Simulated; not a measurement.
# Sb6N: a trial structure relaxed

Aim: relax a trial structure of Sb6N and see where it ends.

Method: DFT PBE, scalar-relativistic, plane waves, PAW.

## Step 1: Starting point

It takes space group Fm-3m (No. 225, cubic). The conventional cell has a = 9.281 Å, b = 9.281 Å, c = 9.281 Å, α = 90.00°, β = 90.00°, γ = 90.00°. Around Sb (site symmetry mmm) lie 8 Sb at 3.28 Å and 2 N at 3.28 Å. N (site symmetry m-3m) has 12 Sb at 3.28 Å as nearest neighbours.

As a file:

```
Sb N
1.0
     0.00000    4.64044    4.64044
     4.64044    0.00000    4.64044
     4.64044    4.64044    0.00000
Sb N
6 1
Direct
  0.50000 0.50000 0.00000
  0.50000 0.00000 0.50000
  0.00000 0.00000 0.50000
  0.00000 0.50000 0.00000
  0.00000 0.50000 0.50000
  0.50000 0.00000 0.00000
  0.00000 0.00000 0.00000
```

The cell is invented: species swapped into a database cell of Zn6Mo (Fm-3m, No. 225), with Sb on the Zn sites and N on the Mo sites. The dimensions are guesses.

## Step 2: Probe: one point on a coarse mesh

Contents of input.yaml:

```yaml
crystal:
  lattice:
    - [0.0, 4.64044277, 4.64044277]
    - [4.64044277, 0.0, 4.64044277]
    - [4.64044277, 4.64044277, 0.0]
  atoms:
    - { symbol: Sb, position: [0.5, 0.5, 0.0] }
    - { symbol: Sb, position: [0.5, 0.0, 0.5] }
    - { symbol: Sb, position: [0.0, 0.0, 0.5] }
    - { symbol: Sb, position: [0.0, 0.5, 0.0] }
    - { symbol: Sb, position: [0.0, 0.5, 0.5] }
    - { symbol: Sb, position: [0.5, 0.0, 0.0] }
    - { symbol: "N", position: [0.0, 0.0, 0.0] }
basis:
  ecutwfc: 420
kpoints:
  mp_grid: { grid: [4, 4, 4] }
hamiltonian:
  xc: pbe
scf:
  occupations: { method: gaussian, width: 0.1 }
  lower_state_search: "off"
output:
  forces: true
  stress: true
  eigenvalues: true
```

Command:

```bash
$ dft run input.yaml --threads 1 --pin off --max-ram 2048MiB --backend cpu --events-out ev --progress --plain --runs-dir out
```

The program printed, shortened:

```text
[...]
SCF converged after 6 iterations
Free energy (F): -39284.470825 eV
[...]
E sigma→0 (E₀):  -39284.451350 eV
Entropy (-TS):   -0.038951 eV (-5.564 meV/atom)
Fermi energy:    8.874153 eV
[...]
--- Forces (eV/Å), atoms counted from 1 ---
  atom   1  Sb     0.00000000    -0.00000000     0.00000000
  atom   2  Sb     0.00000000    -0.00000000     0.00000000
  atom   3  Sb     0.00000000    -0.00000000     0.00000000
  atom   4  Sb     0.00000000    -0.00000000    -0.00000000
  atom   5  Sb     0.00000000     0.00000000    -0.00000000
  atom   6  Sb     0.00000000     0.00000000    -0.00000000
  atom   7  N     -0.00000000     0.00000000     0.00000000
[...]
--- Stress (GPa, compression-positive) ---
       -4.280879      -0.000000       0.000000
       -0.000000      -4.280879       0.000000
        0.000000       0.000000      -4.280879
  P = ⅓ Tr σ = -4.2809 GPa (-42.809 kbar)
--- Band table (eV; the first three rows and the last of 8) ---
[...]
```

Run time: 5.6 s. Hardware: 1 thread of Arm Neoverse V1, shared host; peak memory 0.44 GiB.

The probe gives pressure -4.3 GPa, largest force 0.00 eV/Å, gap on this mesh none (metal). A cheap, loose relaxation comes first.

## Step 3: Rough relaxation on the coarse mesh

Changes to input.yaml since step 2:

```diff
@@ -26 +26,6 @@
   eigenvalues: true
+relax:
+  adjacent_minimum: "off"
+  f_tol: 0.04
+  max_steps: 70
+  cell: { stress_tol: 0.4 }
```

Command:

```bash
$ dft run input.yaml --threads 1 --pin off --max-ram 2048MiB --backend cpu --events-out ev --progress --plain --runs-dir out
```

The program printed:

```text
Warning: RAYON_NUM_THREADS=1 ignored (pool sized by the plan → 1); use --threads N
Engine: dft, aarch64-unknown-linux-gnu
Pseudopotentials: kind: paw
Pseudopotential: Sb, paw, valence charge 15, recommended cutoff 420 eV (normal), Sb.paw
Pseudopotential: N, paw, valence charge 5, recommended cutoff 420 eV (normal), N.paw
Functional definition: PBE
  parameter kappa = 0.804
  parameter beta = 0.06672455060314922
  exchange = pbe_x(kappa = kappa, mu = beta*pi^2/3)
  correlation = pbe_c(beta = beta)
Crystal: 7 atoms, lattice volume = 199.852 Å³
Basis set: ecut = 420 eV, 3839 PW (Γ), exchange–correlation on 90×90×90 points (8 copies of the dense FFT grid, shifted against one another)
Bands: 57, of which v1, the nominal top of the filled ones, is band 48 counted from 1 (47 counted from 0)
Symmetry: 48 space group operations
Space group: Fm-3m (ITA 225), of the structure as read, at distance tolerance 5.8e-5 Å
k-points: 8 of 64
Non-local potential: Sb, projectors of the file, l = 0: 2, l = 1: 2, l = 2: 2, l = 3: 2
Non-local potential: N, projectors of the file, l = 0: 2, l = 1: 2, l = 2: 1
PAW form: soft (Blöchl's): semilocal exchange-correlation on the pseudo side does not see the compensation charge
PAW one-centre angular grid: Sb, 590 points (default); XC on 64 Gauss nodes
PAW one-centre angular grid: N, 110 points (default); XC on 64 Gauss nodes
Initial density: superposition of atomic densities (neutral atoms: chi_scale 0, normalization atom), corrected by the library's trained network
Initial wavefunctions: pseudopotential atomic-orbital guess
Functional: x = pbe(κ = 0.804, μ = 0.2195149727645171), c = pbe(β = 0.06672455060314922)
SCF iter   1: F=—  HF=-39284.502734 eV  |F-HF|=—  |Δ(HF+E_count)|=         —  Δρ=9.96e-3  dr2=4.35e-1  ethr=1.77e-3  ⟨swp⟩=9.4  Hψ=1804  notcnv=0
preconditioner: auto → LDOS  [insulator: Δε(μ)=0.166 eV  Ē_g=7.047 eV  σ=0.100 eV  W_gap=0.51  n_scr=58 (ndim 8)  ℏωp=15.5 eV  f_vac=0.034  D(μ)=6.10/eV (n_scr^D=58)  ε∞_Penn≈5.9  β→1.0]
SCF iter   2: F=—  HF=-39284.471518 eV  |F-HF|=—  |Δ(HF+E_count)|=   3.12e-2  Δρ=2.25e-3  dr2=1.53e-2  ethr=4.58e-4  ⟨swp⟩=1.8  Hψ=536  notcnv=0
SCF iter   3: F=—  HF=-39284.470754 eV  |F-HF|=—  |Δ(HF+E_count)|=   7.64e-4  Δρ=2.56e-4  dr2=9.63e-5  ethr=1.61e-5  ⟨swp⟩=2.1  Hψ=589  notcnv=0
SCF iter   4: F=—  HF=-39284.470821 eV  |F-HF|=—  |Δ(HF+E_count)|=   6.63e-5  Δρ=7.27e-5  dr2=1.51e-5  ethr=1.01e-7  ⟨swp⟩=2.0  Hψ=819  notcnv=0
SCF iter   5: F=—  HF=-39284.470825 eV  |F-HF|=—  |Δ(HF+E_count)|=   4.79e-6  Δρ=2.58e-5  dr2=2.00e-6  ethr=1.59e-8  ⟨swp⟩=3.0  Hψ=833  notcnv=0
SCF iter   6: F=-39284.470825 eV  HF=-39284.470825 eV  |F-HF|=1.91e-8  |Δ(HF+E_count)|=   1.37e-7  Δρ=4.28e-6  dr2=4.16e-8  ethr=1.05e-10  ⟨swp⟩=7.8  Hψ=2160  notcnv=0
SCF 1 converged in 6 iterations: F = -39284.470825 eV  dr2 = 4.16e-8
relax step   1: F+E_penalty+E_count = -39284.47082523 eV  Δ(F+E_penalty+E_count) = +0.000e0 eV  max|allowed force component| = 7.746e-29 eV/Å  Δτ_max = 0.0000 Å  P = -4.281 GPa  Ω = 199.852 Å³  (6 SCF iters, dr2 threshold 1.00e-7 eV, accepted)
Crystal: 7 atoms, lattice volume = 171.879 Å³
Basis set: ecut = 420 eV, 3383 PW (Γ), exchange–correlation on 90×90×90 points (8 copies of the dense FFT grid, shifted against one another)
Initial density: handed on by an earlier stage of this run
Initial wavefunctions: those handed on with the density
iter 1 solved again at ethr=3.16e-5 eV; its pass at ethr=3.10e-3 eV (dr2=3.00e-2 eV) is discarded
SCF iter   1: F=—  HF=-39284.585977 eV  |F-HF|=—  |Δ(HF+E_count)|=         —  Δρ=3.34e-3  dr2=2.89e-2  ethr=3.16e-5  ⟨swp⟩=2.0  Hψ=2366  notcnv=0
preconditioner: auto → LDOS  [insulator: Δε(μ)=0.295 eV  Ē_g=7.744 eV  σ=0.100 eV  W_gap=0.51  n_scr=58 (ndim 8)  ℏωp=16.8 eV  f_vac=0.022  D(μ)=5.60/eV (n_scr^D=50)  ε∞_Penn≈5.7  β→1.0]
SCF iter   2: F=—  HF=-39284.583197 eV  |F-HF|=—  |Δ(HF+E_count)|=   2.78e-3  Δρ=8.27e-4  dr2=9.20e-4  ethr=3.04e-5  ⟨swp⟩=2.0  Hψ=592  notcnv=0
SCF iter   3: F=—  HF=-39284.583525 eV  |F-HF|=—  |Δ(HF+E_count)|=   3.27e-4  Δρ=1.79e-4  dr2=9.35e-5  ethr=9.68e-7  ⟨swp⟩=2.0  Hψ=595  notcnv=0
SCF iter   4: F=—  HF=-39284.583570 eV  |F-HF|=—  |Δ(HF+E_count)|=   4.53e-5  Δρ=4.25e-5  dr2=2.25e-6  ethr=9.85e-8  ⟨swp⟩=2.0  Hψ=597  notcnv=0
SCF iter   5: F=-39284.583571 eV  HF=-39284.583571 eV  |F-HF|=1.81e-7  |Δ(HF+E_count)|=   7.61e-7  Δρ=1.25e-5  dr2=2.52e-7  ethr=7.37e-10  ⟨swp⟩=6.9  Hψ=1848  notcnv=0
SCF 2 converged in 5 iterations: F = -39284.583571 eV  dr2 = 2.52e-7
relax step   2: F+E_penalty+E_count = -39284.58357057 eV  Δ(F+E_penalty+E_count) = -1.127e-1 eV  max|allowed force component| = 3.443e-29 eV/Å  Δτ_max = 0.0000 Å  P = +4.436 GPa  Ω = 171.879 Å³  energy of the carried Pulay correction = +1.409e-2 eV  (5 SCF iters, dr2 threshold 7.00e-7 eV, accepted)
Crystal: 7 atoms, lattice volume = 185.060 Å³
Basis set: ecut = 420 eV, 3695 PW (Γ), exchange–correlation on 90×90×90 points (8 copies of the dense FFT grid, shifted against one another)
iter 1 solved again at ethr=8.77e-6 eV; its pass at ethr=3.10e-3 eV (dr2=8.33e-3 eV) is discarded
SCF iter   1: F=—  HF=-39284.719351 eV  |F-HF|=—  |Δ(HF+E_count)|=         —  Δρ=1.66e-3  dr2=7.76e-3  ethr=8.77e-6  ⟨swp⟩=3.4  Hψ=2737  notcnv=0
preconditioner: auto → LDOS  [metal: Δε(μ)=0.032 eV  Ē_g=7.373 eV  σ=0.100 eV  W_gap=0.18  n_scr=58 (ndim 8)  ℏωp=16.1 eV  f_vac=0.031  D(μ)=5.77/eV (n_scr^D=50)  β→1.0]
SCF iter   2: F=—  HF=-39284.719003 eV  |F-HF|=—  |Δ(HF+E_count)|=   3.48e-4  Δρ=4.92e-4  dr2=4.86e-4  ethr=8.17e-6  ⟨swp⟩=2.0  Hψ=591  notcnv=0
SCF iter   3: F=—  HF=-39284.719135 eV  |F-HF|=—  |Δ(HF+E_count)|=   1.32e-4  Δρ=1.27e-4  dr2=4.24e-5  ethr=5.11e-7  ⟨swp⟩=1.9  Hψ=565  notcnv=0
SCF iter   4: F=—  HF=-39284.719134 eV  |F-HF|=—  |Δ(HF+E_count)|=   6.68e-7  Δρ=2.38e-5  dr2=7.02e-7  ethr=4.46e-8  ⟨swp⟩=2.0  Hψ=599  notcnv=0
SCF iter   5: F=-39284.719134 eV  HF=-39284.719134 eV  |F-HF|=1.68e-7  |Δ(HF+E_count)|=   2.91e-8  Δρ=1.03e-5  dr2=1.73e-7  ethr=7.37e-10  ⟨swp⟩=6.1  Hψ=1717  notcnv=0
SCF 3 converged in 5 iterations: F = -39284.719134 eV  dr2 = 1.73e-7
relax step   3: F+E_penalty+E_count = -39284.71913397 eV  Δ(F+E_penalty+E_count) = -1.356e-1 eV  max|allowed force component| = 3.300e-29 eV/Å  Δτ_max = 0.0000 Å  P = -0.634 GPa  Ω = 185.060 Å³  energy of the carried Pulay correction = +7.194e-3 eV  (5 SCF iters, dr2 threshold 7.00e-7 eV, accepted)
Crystal: 7 atoms, lattice volume = 183.303 Å³
Basis set: ecut = 420 eV, 3647 PW (Γ), exchange–correlation on 90×90×90 points (8 copies of the dense FFT grid, shifted against one another)
iter 1 solved again at ethr=1.92e-7 eV; its pass at ethr=3.10e-3 eV (dr2=1.82e-4 eV) is discarded
SCF iter   1: F=—  HF=-39284.723923 eV  |F-HF|=—  |Δ(HF+E_count)|=         —  Δρ=1.99e-4  dr2=1.11e-4  ethr=1.92e-7  ⟨swp⟩=3.0  Hψ=2297  notcnv=0
preconditioner: auto → LDOS  [metal: Δε(μ)=0.028 eV  Ē_g=7.418 eV  σ=0.100 eV  W_gap=0.16  n_scr=58 (ndim 8)  ℏωp=16.2 eV  f_vac=0.029  D(μ)=5.60/eV (n_scr^D=50)  β→1.0]
SCF iter   2: F=—  HF=-39284.723914 eV  |F-HF|=—  |Δ(HF+E_count)|=   9.01e-6  Δρ=6.16e-5  dr2=7.43e-6  ethr=1.17e-7  ⟨swp⟩=2.0  Hψ=594  notcnv=0
SCF iter   3: F=-39284.723915 eV  HF=-39284.723916 eV  |F-HF|=1.72e-7  |Δ(HF+E_count)|=   1.15e-6  Δρ=1.51e-5  dr2=5.66e-7  ethr=7.37e-10  ⟨swp⟩=7.0  Hψ=1735  notcnv=0
SCF 4 converged in 3 iterations: F = -39284.723915 eV  dr2 = 5.66e-7
relax step   4: F+E_penalty+E_count = -39284.72391535 eV  Δ(F+E_penalty+E_count) = -4.781e-3 eV  max|allowed force component| = 3.599e-29 eV/Å  Δτ_max = 0.0000 Å  P = -0.070 GPa  Ω = 183.303 Å³  energy of the carried Pulay correction = +8.086e-3 eV  (3 SCF iters, dr2 threshold 7.00e-7 eV, accepted)
Initial wavefunctions: pseudopotential atomic-orbital guess (no wavefunctions were taken with the density)
iter 1 solved again at ethr=4.51e-7 eV; its pass at ethr=3.10e-3 eV (dr2=4.29e-4 eV) is discarded
SCF iter   1: F=—  HF=-39284.717278 eV  |F-HF|=—  |Δ(HF+E_count)|=         —  Δρ=1.41e-4  dr2=9.69e-6  ethr=4.51e-7  ⟨swp⟩=3.0  Hψ=2852  notcnv=0
preconditioner: auto → LDOS  [metal: Δε(μ)=0.028 eV  Ē_g=7.418 eV  σ=0.100 eV  W_gap=0.16  n_scr=58 (ndim 8)  ℏωp=16.2 eV  f_vac=0.029  D(μ)=5.61/eV (n_scr^D=50)  β→1.0]
SCF iter   2: F=—  HF=-39284.717302 eV  |F-HF|=—  |Δ(HF+E_count)|=   2.36e-5  Δρ=5.05e-5  dr2=6.70e-6  ethr=1.02e-8  ⟨swp⟩=2.0  Hψ=599  notcnv=0
SCF iter   3: F=—  HF=-39284.717346 eV  |F-HF|=—  |Δ(HF+E_count)|=   4.48e-5  Δρ=9.30e-6  dr2=2.16e-7  ethr=7.06e-9  ⟨swp⟩=1.9  Hψ=464  notcnv=0
SCF iter   4: F=-39284.717346 eV  HF=-39284.717346 eV  |F-HF|=2.40e-10  |Δ(HF+E_count)|=   9.16e-9  Δρ=7.92e-7  dr2=1.01e-9  ethr=4.72e-12  ⟨swp⟩=5.2  Hψ=2036  notcnv=0
SCF 5 converged in 4 iterations: F = -39284.717346 eV  dr2 = 1.01e-9
relax step   5: F+E_penalty+E_count = -39284.71734637 eV  Δ(F+E_penalty+E_count) = +6.569e-3 eV  max|allowed force component| = 6.079e-29 eV/Å  Δτ_max = 0.0000 Å  P = -0.099 GPa  Ω = 183.303 Å³  stress off target by 9.87e-2 GPa  SCF on the basis re-selected at this cell (its energy is not comparable with the rows above)  (4 SCF iters)
basis re-selected at this cell: Δ(F+E_penalty+E_count) = +6.569e-3 eV, ΔP = -0.028 GPa vs the last step (what re-selecting the basis moved, of the pressure what is left beyond the Pulay correction that the steps carried, after the strain that the cell walked since its last selection, with what the two solves' SCF thresholds leave and, on support functions, any second-order correction that the steps lacked; it is no measure of the basis error at this ecutwfc). This SCF's stress stands 9.87e-2 GPa from its target on what of the cell is left free (relax.cell.stress_tol is 4.00e-1 GPa) and its largest allowed force component is 6.08e-29 eV/Å (relax.f_tol is 4.00e-2 eV/Å): within both
SCF converged after 4 iterations
Free energy (F): -39284.717346 eV
Harris-Foulkes:  -39284.717346 eV  (|F-HF|=2.40e-10)
Internal energy: -39284.689285 eV  (E = F + TS)
E sigma→0 (E₀):  -39284.703316 eV
Entropy (-TS):   -0.028061 eV (-4.009 meV/atom)
Fermi energy:    10.174732 eV
--- Per-component energies (eV) ---
  E_band       = -983.326077
  E_kinetic    = 1358.128092
  E_local      = -9587.459526  (includes V_loc(G=0)·N_el)
  E_nonlocal   = 2216.349471
  E_hartree    = 4326.465201
  E_xc         = -887.353343
  E_vxc        = -649.041166  (∫ρ·V_xc dr)
  E_paw        = -27572.437137  (= ΣΔE_a)
  E_vpaw       = -2974.232538  (= ΣTr[D̂ρ^β])
  E_aug_tail   = 0.000068  (compensation charges beyond the density's cutoff)
  E_ewald      = -9138.382111
  E_smearing   = -0.028061  (= −TS)
  E_closure    = 0.000000  (closes the sum)
  Σ components = -39284.717346   (vs F -39284.717346, Δ=0.00e0)
--- Forces (eV/Å), atoms counted from 1 ---
  atom   1  Sb     0.00000000    -0.00000000     0.00000000
  atom   2  Sb     0.00000000    -0.00000000    -0.00000000
  atom   3  Sb     0.00000000    -0.00000000    -0.00000000
  atom   4  Sb     0.00000000    -0.00000000    -0.00000000
  atom   5  Sb     0.00000000    -0.00000000     0.00000000
  atom   6  Sb     0.00000000    -0.00000000    -0.00000000
  atom   7  N     -0.00000000     0.00000000     0.00000000
  max |Σ_I F_I| component: 2.30e-28 eV/Å
--- Stress (GPa, compression-positive) ---
       -0.098721       0.000000       0.000000
       -0.000000      -0.098721       0.000000
        0.000000       0.000000      -0.098721
  P = ⅓ Tr σ = -0.0987 GPa (-0.987 kbar)
--- Band table (eV; the first three rows and the last of 8) ---
  k-point 0: bands = ["-19.2811", "-19.2811", "-19.2811", "-19.2574", "-19.2284", "-19.2284", "-19.2284", "-19.2279", "-19.2279", "-19.2279", "-19.2091", "-19.2091", "-19.1977", "-19.1628", "-19.1628", "-19.1628", "-19.1597", "-19.1597", "-19.1364", "-19.1364", "-19.1364", "-19.1223", "-19.1223", "-19.1088", "-19.1088", "-19.1088", "-19.1065", "-19.0740", "-19.0740", "-19.0740", "-3.1313", "-1.2252", "1.1223", "1.1223", "1.1223", "3.2559", "3.2559", "3.5394", "5.2840", "5.2840", "5.2840", "5.9090", "5.9090", "5.9090", "10.3973", "10.3973", "10.3973", "11.5379", "11.5379", "11.5379", "11.7734", "14.4568", "14.6870", "14.6870", "14.6870", "14.8637", "14.8637"]
  k-point 1: bands = ["-19.2730", "-19.2668", "-19.2668", "-19.2462", "-19.2313", "-19.2295", "-19.2295", "-19.2128", "-19.2128", "-19.2097", "-19.2028", "-19.2028", "-19.1909", "-19.1729", "-19.1640", "-19.1640", "-19.1599", "-19.1599", "-19.1487", "-19.1355", "-19.1355", "-19.1280", "-19.1280", "-19.1223", "-19.1223", "-19.1209", "-19.1081", "-19.0894", "-19.0894", "-19.0794", "-2.8784", "-1.2729", "0.0570", "1.2321", "1.2321", "2.5142", "2.5142", "4.3723", "5.6867", "5.8925", "5.8925", "6.4996", "7.1108", "7.1108", "9.5667", "9.9365", "9.9365", "10.7477", "10.7477", "11.9248", "12.4788", "12.6606", "13.1687", "13.1687", "14.4143", "14.4143", "14.6010"]
  k-point 2: bands = ["-19.2636", "-19.2483", "-19.2483", "-19.2415", "-19.2334", "-19.2334", "-19.2176", "-19.1963", "-19.1899", "-19.1899", "-19.1870", "-19.1870", "-19.1740", "-19.1733", "-19.1733", "-19.1713", "-19.1698", "-19.1623", "-19.1623", "-19.1567", "-19.1467", "-19.1467", "-19.1334", "-19.1334", "-19.1266", "-19.1266", "-19.1107", "-19.1107", "-19.1080", "-19.0826", "-2.4713", "-1.3870", "-0.7774", "1.6424", "1.6424", "1.6878", "1.6878", "5.0400", "5.4015", "6.9958", "6.9958", "7.7391", "7.7391", "8.6762", "9.3712", "9.4001", "10.1660", "10.1660", "10.2291", "10.2291", "10.8002", "10.8002", "13.0003", "13.0579", "14.3673", "14.3673", "14.5757"]
  k-point 7: bands = ["-19.2620", "-19.2357", "-19.2256", "-19.2249", "-19.2249", "-19.2100", "-19.2087", "-19.2087", "-19.1896", "-19.1896", "-19.1865", "-19.1857", "-19.1817", "-19.1738", "-19.1738", "-19.1721", "-19.1648", "-19.1648", "-19.1607", "-19.1579", "-19.1579", "-19.1492", "-19.1364", "-19.1336", "-19.1336", "-19.1289", "-19.1251", "-19.1251", "-19.1206", "-19.0938", "-2.2503", "-1.0098", "-1.0098", "0.2574", "0.7257", "2.2469", "2.2469", "6.3608", "7.1875", "7.2212", "7.2212", "7.5814", "7.5934", "8.6292", "8.6292", "8.9248", "10.1941", "10.1941", "10.2843", "10.9135", "10.9890", "10.9890", "11.4885", "11.4897", "13.0585", "13.0585", "13.1182"]
--- Relaxed structure (4 steps of the walk, 4 accepted, 1 SCFs on fresh bases) ---
  F+E_penalty+E_count = -39284.71734637 eV   max|allowed force component| = 6.079e-29 eV/Å   (the final SCF, on the basis selected at the relaxed cell)
  cell:  # Å, volume = 183.3027 Å³
    - [1.4012273090462871e-34, 4.508647431280021, 4.508647431280021]
    - [4.508647431280021, -1.6432574806088276e-33, 4.508647431280021]
    - [4.508647431280021, 4.508647431280021, -2.5476860164477938e-34]
  atoms:
    - { symbol: Sb, position: [0.5, 0.5, 0.0] }
    - { symbol: Sb, position: [0.5, 0.0, 0.5] }
    - { symbol: Sb, position: [-1.375610083428103e-35, -1.375610083428103e-35, 0.5] }
    - { symbol: Sb, position: [0.0, 0.5, 0.0] }
    - { symbol: Sb, position: [0.0, 0.5, 0.5] }
    - { symbol: Sb, position: [0.5, 0.0, 0.0] }
    - { symbol: N, position: [3.751958913538794e-35, -4.196635525504905e-35, -4.0298817960393754e-35] }
```

It took 29 s on 1 thread of Arm Neoverse V1, shared host; peak memory 0.46 GiB.

Relaxation path:

| step | E - E(step 1) (eV/cell) | largest force component (eV/Å) | pressure (GPa) | volume (Å³) |
| --- | --- | --- | --- | --- |
| 1 | 0.0000 | 0.0000 | -4.28 | 199.85 |
| 2 | -0.1127 | 0.0000 | 4.44 | 171.88 |
| 3 | -0.2483 | 0.0000 | -0.63 | 185.06 |
| 4 | -0.2531 | 0.0000 | -0.07 | 183.30 |
| 5 | -0.2465 | 0.0000 | -0.10 | 183.30 |

Step 1 is the start. Step 5 repeats the geometry before it on a plane-wave basis chosen anew for that cell, so its energy need not be comparable with the rows above.

Lengths and angles in the start's conventional setting:

|  | before | after | change |
| --- | --- | --- | --- |
| a (Å) | 9.281 | 9.017 | -2.8 % |
| b (Å) | 9.281 | 9.017 | -2.8 % |
| c (Å) | 9.281 | 9.017 | -2.8 % |
| volume (Å³/atom) | 28.55 | 26.19 | -8.3 % |
| shortest distance (Å) | 3.281 | 3.188 | -2.8 % |
| space group (0.01 Å) | Fm-3m | Fm-3m | same |

The run keeps the 48 symmetry operations of the start, so it could not have lowered the symmetry.

(Part 1 of 2 ends here.)
